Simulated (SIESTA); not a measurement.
The system is TaCo.

```xyz
2
Lattice="3.0684 0.0000 0.0000 0.0000 3.0684 0.0000 0.0000 0.0000 3.0684" Properties=species:S:1:pos:R:3 pbc="T T T"
Ta    0.0000    0.0000    0.0000
Co    1.5342    1.5342    1.5342
```

The cell comes from a database or a generator and needn't be the stable form of this composition.

- Program: SIESTA 5.4.2
- Task: single point
- Functional: PBEsol
- Potentials or basis: PseudoDojo 0.4 standard (PBEsol files)
- Basis: DZP (energy shift 0.003 Ry; two zetas on semicore shells)
- Grid cutoff: 800 Ry
- Energy shift: 0.003 Ry
- k mesh: 9 × 9 × 9
- Occupations: fermi-dirac, width 0.05 eV
- Spin: collinear spin, ferromagnetic start
- Starting moments: [0.0, 2.0] μB

On this cell: pressure -6.2 GPa; largest force zero by symmetry; net moment 1.71 μB per cell; site moments Ta +0.29; Co +1.43 μB; band gap on the k mesh none (metal or under the smearing width).

The same run follows on a disturbed copy (atoms moved at random, drawn with an rms of 0.05 Å):

```
Ta Co
1.0
     3.06840    0.00000    0.00000
     0.00000    3.06840    0.00000
     0.00000    0.00000    3.06840
Ta Co
1 1
Direct
  0.01433 0.00425 0.00856
  0.50656 0.50169 0.48216
```

What does the disturbed cell give?

The energy (extrapolated to zero smearing) moves by +9.1 meV/atom; pressure -6.0 GPa; largest force 0.430 eV/Å; net moment 1.70 μB per cell; site moments Ta +0.29; Co +1.41 μB; band gap on the k mesh none (metal or under the smearing width).

Forces in eV/Å, atoms in the order of the input:
```
Ta  -0.123 -0.040 -0.410
Co   0.124  0.040  0.410
```

Stress tensor (GPa, compression positive):
```
-5.97  0.03  0.26
 0.03 -5.99  0.07
 0.26  0.07 -5.89
```

Caveats: short orbitals over semicore shells can move pressures by several GPa; the basis of atomic orbitals isn't converged, which shifts pressures, moduli and gaps.

Time and hardware: of two timed runs behind this (PBEsol single point; inputs of 2 atoms), the shorter needed 2.4 min of wall time and the longer 2.7 min, on one thread of Arm Neoverse V2. Launch command: `siesta TaCo.fdf > TaCo.out 2>&1`. The hosts were shared, so the times are rough.
